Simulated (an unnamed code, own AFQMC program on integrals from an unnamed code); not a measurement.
# TiO+ (doublet): quantum Monte Carlo beside coupled cluster, def2-TZVPP

Aim: compute TiO+ (doublet) with auxiliary-field quantum Monte Carlo on the same integrals as coupled cluster, and set the energies side by side.

Computed with the unnamed code, Gaussian basis, and an in-house AFQMC program on its integrals; all values are calculated. Level: def2-TZVPP, frozen cores.

The runs, in order: PBE (unrestricted); CCSD(T) on UHF; r2SCAN (unrestricted); PBE0 (unrestricted); CCSDT(Q) on UHF; B3LYP (unrestricted); wB97M-V (unrestricted); B2PLYP (unrestricted); Phaseless AFQMC, CISD trial on UHF.

1 further run of the same task is left out (it didn't finish).

### 1 The geometry

The geometry is a PBE0/def2-TZVP stationary point (not a proven minimum) of the parent state, kept for this charge and spin.

2 atoms, charge 1, spin multiplicity 2.

Atoms are counted from 1 here; the program's logs count them from 0.

Bond lengths: Ti1–O2 1.581 Å.

### 2 PBE (unrestricted)

Input file in.yaml:

```yaml
crystal:
  periodic: [false, false, false]
  atoms:
    - {symbol: Ti, position_ang: [0.000000, 0.000000, 0.000000]}
    - {symbol: O, position_ang: [0.000000, 0.000000, 1.581349]}
basis:
  gaussian: {orbitals: def2-TZVPP}
total_charge: 1
magnetization: {spin_polarized: true, initial_magnetization: 1}
hamiltonian: {xc: {name: PBE}}
output: {orbitals: {seedname: orbitals}}
```

Launch:

```console
$ dft run in.yaml --threads 1 --pin off --events-out ev --progress --plain --max-ram 8192MiB --backend cpu
```

Standard output:

```text
Functional definition: PBE
  name "PBE"
  cite "Perdew, Burke & Ernzerhof, Phys. Rev. Lett. 77, 3865 (1996) doi:10.1103/PhysRevLett.77.3865"
  parent pbe
  parameter kappa = 0.804
  parameter beta = 0.06672455060314922
  exchange = pbe_x(kappa = kappa, mu = beta*pi^2/3)
  correlation = pbe_c(beta = beta)
583 factors; their error is unknown
mean field evaluation 1: about -25107.8424 eV, gradient 1.0e2 eV
mean field evaluation 2: about -24658.0694 eV, gradient 2.7e2 eV
mean field evaluation 4: about -25138.1112 eV, gradient 5.1e1 eV
mean field evaluation 8: about -25147.4483 eV, gradient 9.4e0 eV
mean field evaluation 16: about -25147.7427 eV, gradient 1.0e-3 eV
mean field evaluation 32: about -25145.1958 eV, gradient 1.7e1 eV
mean field -25147.74269448 eV, -924.1624982700 hartree, gradient 6.8e-5 eV, S^2 0.757421; 4 other end points of the search recorded, 0 dependent functions left out
reference -25147.74273616 eV, -924.1624998016 hartree; 15, 14 occupied and 80, 81 virtual orbitals, 583 factors
Total energy: -25147.74273616 eV, -924.1624998016 hartree
```

It took 7 s on 1 thread of AMD EPYC 7R13 (Zen 3), shared host; peak memory 1.8 GiB.

From the report: ⟨S²⟩ of the determinant 0.757 (pure doublet: 0.75).

### 3 CCSD(T) on UHF

in.yaml, as its differences from that of step 2:

```diff
@@ -9,3 +9,2 @@
 magnetization: {spin_polarized: true, initial_magnetization: 1}
-hamiltonian: {xc: {name: PBE}}
-output: {orbitals: {seedname: orbitals}}
+correlation: {method: ccsd_t, electrons: outside_noble_gas, hamiltonian_folder: ham}
```

Launch:

```console
$ dft run in.yaml --threads 1 --pin off --events-out ev --progress --plain --max-ram 24576MiB --backend cuda --devices 0, --max-vram 18GiB
```

Standard output:

```text
Functional definition: HF
  name "HF"
  cite "Fock, Z. Phys. 61, 126 (1930) doi:10.1007/BF01340294"
  parent pbe
  exchange = exact_x
  correlation = 0
647 factors; integrals over basis functions are off by at most 9.0e-4 eV
mean field evaluation 1: about -25091.0813 eV, gradient 7.8e1 eV
mean field evaluation 2: about -25091.0877 eV, gradient 7.8e1 eV
mean field evaluation 4: about -25114.5199 eV, gradient 1.6e1 eV
mean field evaluation 8: about -25115.5411 eV, gradient 6.5e-1 eV
mean field evaluation 16: about -25115.6107 eV, gradient 3.1e-1 eV
mean field evaluation 32: about -25117.8164 eV, gradient 2.1e-6 eV
mean field evaluation 64: about -25115.5137 eV, gradient 9.0e-1 eV
mean field evaluation 96: about -25115.5538 eV, gradient 2.9e0 eV
mean field evaluation 128: about -25115.4404 eV, gradient 3.3e-1 eV
mean field evaluation 160: about -25115.1680 eV, gradient 6.5e0 eV
mean field evaluation 192: about -25115.4962 eV, gradient 8.6e-1 eV
mean field evaluation 224: about -25117.5204 eV, gradient 2.8e0 eV
mean field evaluation 256: about -25112.8792 eV, gradient 9.3e0 eV
mean field evaluation 288: about -25115.0815 eV, gradient 8.4e0 eV
mean field evaluation 320: about -25115.5623 eV, gradient 4.2e-2 eV
mean field evaluation 352: about -25115.1177 eV, gradient 1.7e-1 eV
mean field evaluation 384: about -25115.1263 eV, gradient 4.7e-1 eV
mean field evaluation 416: about -25115.5271 eV, gradient 1.3e0 eV
mean field evaluation 448: about -25115.3258 eV, gradient 5.8e0 eV
mean field evaluation 480: about -25115.3725 eV, gradient 5.7e-4 eV
mean field evaluation 512: about -25115.0657 eV, gradient 6.9e-2 eV
mean field evaluation 544: about -25115.0709 eV, gradient 2.6e-1 eV
mean field evaluation 576: about -25115.4806 eV, gradient 8.1e-1 eV
mean field evaluation 608: about -25114.6520 eV, gradient 2.1e0 eV
mean field evaluation 640: about -25114.4537 eV, gradient 2.2e0 eV
mean field evaluation 672: about -25114.8870 eV, gradient 1.0e0 eV
mean field evaluation 704: about -25112.3896 eV, gradient 9.8e0 eV
mean field evaluation 736: about -25115.6223 eV, gradient 2.9e-1 eV
mean field evaluation 768: about -25115.7309 eV, gradient 3.6e-4 eV
mean field evaluation 800: about -25115.3725 eV, gradient 1.7e-2 eV
mean field evaluation 832: about -25115.3587 eV, gradient 1.4e0 eV
mean field evaluation 864: about -25113.0610 eV, gradient 2.8e1 eV
mean field evaluation 896: about -25114.5565 eV, gradient 1.9e-3 eV
mean field evaluation 928: about -25114.5565 eV, gradient 2.1e-3 eV
mean field evaluation 960: about -25114.7023 eV, gradient 1.2e-3 eV
mean field evaluation 992: about -25112.5958 eV, gradient 5.7e0 eV
mean field evaluation 1024: about -25115.1266 eV, gradient 2.8e-1 eV
mean field evaluation 1056: about -25115.1281 eV, gradient 8.5e-2 eV
mean field evaluation 1088: about -25115.5619 eV, gradient 3.1e-1 eV
mean field evaluation 1120: about -25115.7308 eV, gradient 7.2e-2 eV
mean field evaluation 1152: about -25115.6199 eV, gradient 5.9e-1 eV
mean field evaluation 1184: about -25115.3675 eV, gradient 1.7e0 eV
mean field evaluation 1216: about -25117.8072 eV, gradient 1.3e-1 eV
mean field evaluation 1248: about -25114.1508 eV, gradient 3.5e-4 eV
mean field evaluation 1280: about -25115.4596 eV, gradient 1.8e0 eV
mean field evaluation 1312: about -25115.2155 eV, gradient 3.9e-2 eV
mean field evaluation 1344: about -25115.1282 eV, gradient 9.0e-2 eV
mean field evaluation 1376: about -25114.8859 eV, gradient 6.1e-4 eV
mean field -25117.81644191 eV, -923.0627287728 hartree, gradient 2.1e-6 eV, S^2 1.006401; 23 other end points of the search recorded, 0 dependent functions left out
determinant -25117.81644191 eV, -923.0627287728 hartree, with singles and doubles -25126.82568057 eV, -923.3938121867 hartree
determinant -25115.73090015 eV, -922.9860865268 hartree, with singles and doubles -25122.59588784 eV, -923.2383701709 hartree
determinant -25115.66540934 eV, -922.9836797838 hartree, with singles and doubles -25125.12577631 eV, -923.3313418576 hartree
determinant -25115.63482160 eV, -922.9825557050 hartree, with singles and doubles -25122.49019862 eV, -923.2344861638 hartree
determinant -25115.57512959 eV, -922.9803620642 hartree, with singles and doubles -25122.39836656 eV, -923.2311113977 hartree
determinant -25115.56240320 eV, -922.9798943778 hartree, with singles and doubles -25122.37571473 eV, -923.2302789583 hartree
determinant -25115.54037471 eV, -922.9790848458 hartree, with singles and doubles -25122.42797237 eV, -923.2321993914 hartree
determinant -25115.44172137 eV, -922.9754594026 hartree, with singles and doubles -25122.13337301 eV, -923.2213730644 hartree
determinant -25115.38275147 eV, -922.9732922988 hartree, with singles and doubles -25122.26283594 eV, -923.2261307394 hartree
determinant -25115.37252930 eV, -922.9729166408 hartree, with singles and doubles -25122.25002898 eV, -923.2256600923 hartree
determinant -25115.21663044 eV, -922.9671874634 hartree, with singles and doubles -25121.81396789 eV, -923.2096351428 hartree
determinant -25115.12823980 eV, -922.9639391672 hartree, with singles and doubles -25121.78197843 eV, -923.2084595521 hartree
determinant -25114.88592528 eV, -922.9550342731 hartree, with singles and doubles -25121.99988155 eV, -923.2164673437 hartree
determinant -25114.70233423 eV, -922.9482874261 hartree, with singles and doubles -25121.92000412 eV, -923.2135319024 hartree
determinant -25114.55646576 eV, -922.9429268588 hartree, with singles and doubles -25121.73985931 eV, -923.2069117027 hartree
determinant -25114.54951732 eV, -922.9426715083 hartree, with singles and doubles -25121.72718267 eV, -923.2064458448 hartree
10 core orbitals not correlated: weight in the atoms' cores, before any rotation towards them, 0.961 or more for the frozen orbitals, at most 0.033 for the correlated occupied ones
reference -25117.81644191 eV, -923.0627287728 hartree; 5, 4 occupied and 80, 81 virtual orbitals, 647 factors
second order -9.02312761 eV of doubles, -0.00000000 eV of singles
cycle   1  -8.95361807 eV  change   -7.1e-1 eV  update   3.0e-2
cycle   2  -9.00710323 eV  change   -5.3e-2 eV  update   1.1e-2
cycle   3  -9.00165803 eV  change    5.4e-3 eV  update   8.3e-3
cycle   4  -9.01454409 eV  change   -1.3e-2 eV  update   4.1e-3
cycle   5  -9.01759237 eV  change   -3.0e-3 eV  update   2.3e-3
cycle   6  -9.02239544 eV  change   -4.8e-3 eV  update   1.1e-3
cycle   7  -9.02294245 eV  change   -5.5e-4 eV  update   5.2e-4
cycle   8  -9.02364252 eV  change   -7.0e-4 eV  update   2.2e-4
cycle   9  -9.02373958 eV  change   -9.7e-5 eV  update   1.1e-4
cycle  10  -9.02363179 eV  change    1.1e-4 eV  update   4.7e-5
cycle  11  -9.02365667 eV  change   -2.5e-5 eV  update   2.6e-5
cycle  12  -9.02364820 eV  change    8.5e-6 eV  update   1.2e-5
cycle  13  -9.02364248 eV  change    5.7e-6 eV  update   5.1e-6
perturbative correction -0.69555617 eV, -0.0255612177 hartree
Total energy: -25127.53564056 eV, -923.4199027352 hartree
```

Wall time 16 s (1 × NVIDIA H100 80GB HBM3 with 1 thread of AMD EPYC 7R13 (Zen 3), shared host); peak host memory 1.8 GiB.

From the report: ⟨S²⟩ of the determinant 1.006 (pure doublet: 0.75); correlation -9.7192 eV; T1 0.078; largest double amplitude 0.05.

This run also writes the integrals to the folder ham.

### 4 r2SCAN (unrestricted)

in.yaml, as its differences from that of step 3:

```diff
@@ -9,2 +9,2 @@
 magnetization: {spin_polarized: true, initial_magnetization: 1}
-correlation: {method: ccsd_t, electrons: outside_noble_gas, hamiltonian_folder: ham}
+hamiltonian: {xc: {name: r2SCAN}}
```

Launch:

```console
$ dft run in.yaml --threads 1 --pin off --events-out ev --progress --plain --max-ram 8192MiB --backend cpu
```

Standard output:

```text
Functional definition: r2SCAN
  name "r2SCAN"
  cite "Furness, Kaplan, Ning, Perdew & Sun, J. Phys. Chem. Lett. 11, 8208 (2020) doi:10.1021/acs.jpclett.0c02405"
  cite "Furness, Kaplan, Ning, Perdew & Sun, J. Phys. Chem. Lett. 11, 9248 (2020) doi:10.1021/acs.jpclett.0c03077"
  parent r2scan
  parameter k0 = 0.174
  parameter k1 = 0.065
  parameter a1 = 4.9479
  exchange = r2scan_x(k0 = k0, k1 = k1, a1 = a1)
  correlation = r2scan_c
583 factors; their error is unknown
mean field evaluation 1: about -25117.6848 eV, gradient 9.8e1 eV
mean field evaluation 2: about -24680.7791 eV, gradient 2.8e2 eV
mean field evaluation 4: about -25147.1017 eV, gradient 4.0e1 eV
mean field evaluation 8: about -25153.8632 eV, gradient 2.8e0 eV
mean field evaluation 16: about -25153.8858 eV, gradient 3.3e-3 eV
mean field evaluation 32: about -25151.8572 eV, gradient 2.5e-5 eV
mean field -25153.88581525 eV, -924.3882537941 hartree, gradient 1.8e-5 eV, S^2 0.766278; 3 other end points of the search recorded, 0 dependent functions left out
reference -25153.88582860 eV, -924.3882542848 hartree; 15, 14 occupied and 80, 81 virtual orbitals, 583 factors
Total energy: -25153.88582860 eV, -924.3882542848 hartree
```

Run time: 12 s. Hardware: 1 thread of AMD EPYC 7R13 (Zen 3), shared host; peak memory 1.8 GiB.

From the report: ⟨S²⟩ of the determinant 0.766 (pure doublet: 0.75).

### 5 PBE0 (unrestricted)

in.yaml, as its differences from that of step 4:

```diff
@@ -9,2 +9,3 @@
 magnetization: {spin_polarized: true, initial_magnetization: 1}
-hamiltonian: {xc: {name: r2SCAN}}
+hamiltonian: {xc: {name: PBE0}}
+output: {orbitals: {seedname: orbitals}}
```

Same command.

Standard output:

```text
Functional definition: PBE0
  name "PBE0"
  cite "Adamo & Barone, J. Chem. Phys. 110, 6158 (1999) doi:10.1063/1.478522"
  cite "Perdew, Burke & Ernzerhof, Phys. Rev. Lett. 77, 3865 (1996) doi:10.1103/PhysRevLett.77.3865"
  parent pbe
  parameter a = 0.25
  parameter kappa = 0.804
  parameter beta = 0.06672455060314922
  exchange = (1 - a)*pbe_x(kappa = kappa, mu = beta*pi^2/3) + a*exact_x
  correlation = pbe_c(beta = beta)
663 factors; their error is unknown
mean field evaluation 1: about -25113.3250 eV, gradient 9.5e1 eV
mean field evaluation 2: about -24731.6260 eV, gradient 2.7e2 eV
mean field evaluation 4: about -25144.2956 eV, gradient 1.9e1 eV
mean field evaluation 8: about -25145.8306 eV, gradient 9.7e-2 eV
mean field evaluation 16: about -25145.9639 eV, gradient 3.3e-2 eV
mean field evaluation 32: about -25145.8307 eV, gradient 1.3e-3 eV
mean field evaluation 64: about -25146.8262 eV, gradient 8.7e0 eV
mean field -25147.87097706 eV, -924.1672125677 hartree, gradient 2.9e-5 eV, S^2 0.762736; 5 other end points of the search recorded, 0 dependent functions left out
reference -25147.87100492 eV, -924.1672135917 hartree; 15, 14 occupied and 80, 81 virtual orbitals, 663 factors
Total energy: -25147.87100492 eV, -924.1672135917 hartree
```

Wall time 13 s (1 thread of AMD EPYC 7R13 (Zen 3), shared host); peak memory 1.8 GiB.

From the report: ⟨S²⟩ of the determinant 0.763 (pure doublet: 0.75).

### 6 CCSDT(Q) on UHF

in.yaml, as its differences from that of step 5:

```diff
@@ -9,3 +9,2 @@
 magnetization: {spin_polarized: true, initial_magnetization: 1}
-hamiltonian: {xc: {name: PBE0}}
-output: {orbitals: {seedname: orbitals}}
+correlation: {method: ccsdt_q, electrons: outside_noble_gas}
```

Launch:

```console
$ dft run in.yaml --threads 1 --pin off --events-out ev --progress --plain --max-ram 24576MiB --backend cuda --devices 0, --max-vram 18GiB
```

Standard output:

```text
Functional definition: HF
  name "HF"
  cite "Fock, Z. Phys. 61, 126 (1930) doi:10.1007/BF01340294"
  parent pbe
  exchange = exact_x
  correlation = 0
1182 factors; integrals over basis functions are off by at most 2.1e-7 eV
mean field evaluation 1: about -25091.0847 eV, gradient 7.8e1 eV
mean field evaluation 2: about -25091.0897 eV, gradient 7.8e1 eV
mean field evaluation 4: about -25114.5204 eV, gradient 1.6e1 eV
mean field evaluation 8: about -25115.5413 eV, gradient 6.5e-1 eV
mean field evaluation 16: about -25115.6110 eV, gradient 3.1e-1 eV
mean field evaluation 32: about -25113.3508 eV, gradient 2.6e1 eV
mean field evaluation 64: about -25115.5593 eV, gradient 4.3e-1 eV
mean field evaluation 96: about -25115.7547 eV, gradient 1.1e0 eV
mean field evaluation 128: about -25115.4225 eV, gradient 2.9e0 eV
mean field evaluation 160: about -25115.5653 eV, gradient 7.2e-1 eV
mean field evaluation 192: about -25117.4042 eV, gradient 1.9e0 eV
mean field evaluation 224: about -25117.8019 eV, gradient 2.4e0 eV
mean field evaluation 256: about -25111.9917 eV, gradient 5.5e0 eV
mean field evaluation 288: about -25117.8164 eV, gradient 3.8e-3 eV
mean field evaluation 320: about -25115.0967 eV, gradient 1.6e-1 eV
mean field evaluation 352: about -25115.1504 eV, gradient 2.7e-1 eV
mean field evaluation 384: about -25115.1007 eV, gradient 8.0e-1 eV
mean field evaluation 416: about -25115.5751 eV, gradient 3.3e-3 eV
mean field evaluation 448: about -25115.0564 eV, gradient 4.3e0 eV
mean field evaluation 480: about -25115.0405 eV, gradient 6.5e-1 eV
mean field evaluation 512: about -25115.0650 eV, gradient 7.7e-2 eV
mean field evaluation 544: about -25115.0689 eV, gradient 3.1e-1 eV
mean field evaluation 576: about -25115.6504 eV, gradient 1.0e0 eV
mean field evaluation 608: about -25114.7037 eV, gradient 3.7e0 eV
mean field evaluation 640: about -25115.6817 eV, gradient 1.9e0 eV
mean field evaluation 672: about -25115.1582 eV, gradient 7.6e0 eV
mean field evaluation 704: about -25115.6320 eV, gradient 7.7e-2 eV
mean field evaluation 736: about -25115.6348 eV, gradient 7.1e-4 eV
mean field evaluation 768: about -25115.3828 eV, gradient 2.8e-3 eV
mean field evaluation 800: about -25115.3824 eV, gradient 4.9e-2 eV
mean field evaluation 832: about -25115.5380 eV, gradient 2.6e-1 eV
mean field evaluation 864: about -25114.5575 eV, gradient 1.9e-1 eV
mean field evaluation 896: about -25114.5575 eV, gradient 1.9e-1 eV
mean field evaluation 928: about -25114.7023 eV, gradient 4.1e-2 eV
mean field evaluation 960: about -25110.5735 eV, gradient 1.7e-2 eV
mean field evaluation 992: about -25115.2166 eV, gradient 4.8e-4 eV
mean field evaluation 1024: about -25112.9029 eV, gradient 2.6e1 eV
mean field evaluation 1056: about -25115.3551 eV, gradient 4.0e0 eV
mean field evaluation 1088: about -25115.7261 eV, gradient 2.5e-1 eV
mean field evaluation 1120: about -25114.0809 eV, gradient 6.5e0 eV
mean field evaluation 1152: about -25115.4378 eV, gradient 8.8e-2 eV
mean field evaluation 1184: about -25114.5503 eV, gradient 1.1e-1 eV
mean field -25117.81644758 eV, -923.0627289811 hartree, gradient 2.5e-6 eV, S^2 1.006402; 23 other end points of the search recorded, 0 dependent functions left out
determinant -25117.81644758 eV, -923.0627289811 hartree, with singles and doubles -25126.82573466 eV, -923.3938141746 hartree
determinant -25115.73090739 eV, -922.9860867926 hartree, with singles and doubles -25122.59653294 eV, -923.2383938781 hartree
determinant -25115.66541486 eV, -922.9836799868 hartree, with singles and doubles -25125.12575757 eV, -923.3313411689 hartree
determinant -25115.63482746 eV, -922.9825559204 hartree, with singles and doubles -25122.49063601 eV, -923.2345022377 hartree
determinant -25115.57513530 eV, -922.9803622739 hartree, with singles and doubles -25122.39865821 eV, -923.2311221160 hartree
determinant -25115.56240887 eV, -922.9798945862 hartree, with singles and doubles -25122.37626477 eV, -923.2302991721 hartree
determinant -25115.54038204 eV, -922.9790851154 hartree, with singles and doubles -25122.42842304 eV, -923.2322159533 hartree
determinant -25115.44172807 eV, -922.9754596489 hartree, with singles and doubles -25122.13461570 eV, -923.2214187324 hartree
determinant -25115.38275828 eV, -922.9732925489 hartree, with singles and doubles -25122.26315521 eV, -923.2261424723 hartree
determinant -25115.37253608 eV, -922.9729168899 hartree, with singles and doubles -25122.24929201 eV, -923.2256330092 hartree
determinant -25115.21663704 eV, -922.9671877058 hartree, with singles and doubles -25121.81389473 eV, -923.2096324544 hartree
determinant -25115.12824641 eV, -922.9639394101 hartree, with singles and doubles -25121.78292672 eV, -923.2084944010 hartree
determinant -25114.88593169 eV, -922.9550345085 hartree, with singles and doubles -25122.00314903 eV, -923.2165874215 hartree
determinant -25114.70234182 eV, -922.9482877051 hartree, with singles and doubles -25121.92035487 eV, -923.2135447921 hartree
determinant -25114.55647277 eV, -922.9429271164 hartree, with singles and doubles -25121.74009053 eV, -923.2069201999 hartree
determinant -25114.54952433 eV, -922.9426717659 hartree, with singles and doubles -25121.72720729 eV, -923.2064467497 hartree
10 core orbitals not correlated: weight in the atoms' cores, before any rotation towards them, 0.961 or more for the frozen orbitals, at most 0.033 for the correlated occupied ones
reference -25117.81644758 eV, -923.0627289811 hartree; 5, 4 occupied and 80, 81 virtual orbitals, 1182 factors
second order -9.02313581 eV of doubles, -0.00000000 eV of singles
cycle   1  -7.95137850 eV  change     1.1e0 eV  update   2.1e-1
cycle   2  -8.89710765 eV  change   -9.5e-1 eV  update   2.0e-1
cycle   3  -9.53478798 eV  change   -6.4e-1 eV  update   7.0e-2
cycle   4  -9.87672370 eV  change   -3.4e-1 eV  update   4.4e-2
cycle   5  -9.77661093 eV  change    1.0e-1 eV  update   2.3e-2
cycle   6  -9.73691748 eV  change    4.0e-2 eV  update   1.4e-2
cycle   7  -9.79887921 eV  change   -6.2e-2 eV  update   6.5e-3
cycle   8  -9.81284882 eV  change   -1.4e-2 eV  update   4.2e-3
cycle   9  -9.79687697 eV  change    1.6e-2 eV  update   2.5e-3
cycle  10  -9.80487119 eV  change   -8.0e-3 eV  update   1.8e-3
cycle  11  -9.80346879 eV  change    1.4e-3 eV  update   1.0e-3
cycle  12  -9.80282051 eV  change    6.5e-4 eV  update   6.4e-4
cycle  13  -9.80346865 eV  change   -6.5e-4 eV  update   4.7e-4
cycle  14  -9.80324649 eV  change    2.2e-4 eV  update   2.7e-4
cycle  15  -9.80325410 eV  change   -7.6e-6 eV  update   1.5e-4
cycle  16  -9.80324755 eV  change    6.5e-6 eV  update   1.0e-4
cycle  17  -9.80319457 eV  change    5.3e-5 eV  update   5.5e-5
cycle  18  -9.80324648 eV  change   -5.2e-5 eV  update   3.0e-5
cycle  19  -9.80323649 eV  change    1.0e-5 eV  update   1.5e-5
cycle  20  -9.80322873 eV  change    7.8e-6 eV  update   7.5e-6
cycle  21  -9.80323205 eV  change   -3.3e-6 eV  update   5.0e-6
cycle  22  -9.80323006 eV  change    2.0e-6 eV  update   3.6e-6
cycle  23  -9.80322775 eV  change    2.3e-6 eV  update   2.4e-6
cycle  24  -9.80322986 eV  change   -2.1e-6 eV  update   1.7e-6
cycle  25  -9.80322927 eV  change    5.9e-7 eV  update   8.6e-7
perturbative correction -0.09559853 eV, -0.0035131810 hartree
Total energy: -25127.71527537 eV, -923.4265041927 hartree
```

Run time: 19 s. Hardware: 1 × NVIDIA H100 80GB HBM3 with 1 thread of AMD EPYC 7R13 (Zen 3), shared host; peak host memory 1.8 GiB.

From the report: ⟨S²⟩ of the determinant 1.006 (pure doublet: 0.75); correlation -9.8988 eV; T1 0.087; largest double amplitude 0.07.

[end of part 1 of 2]
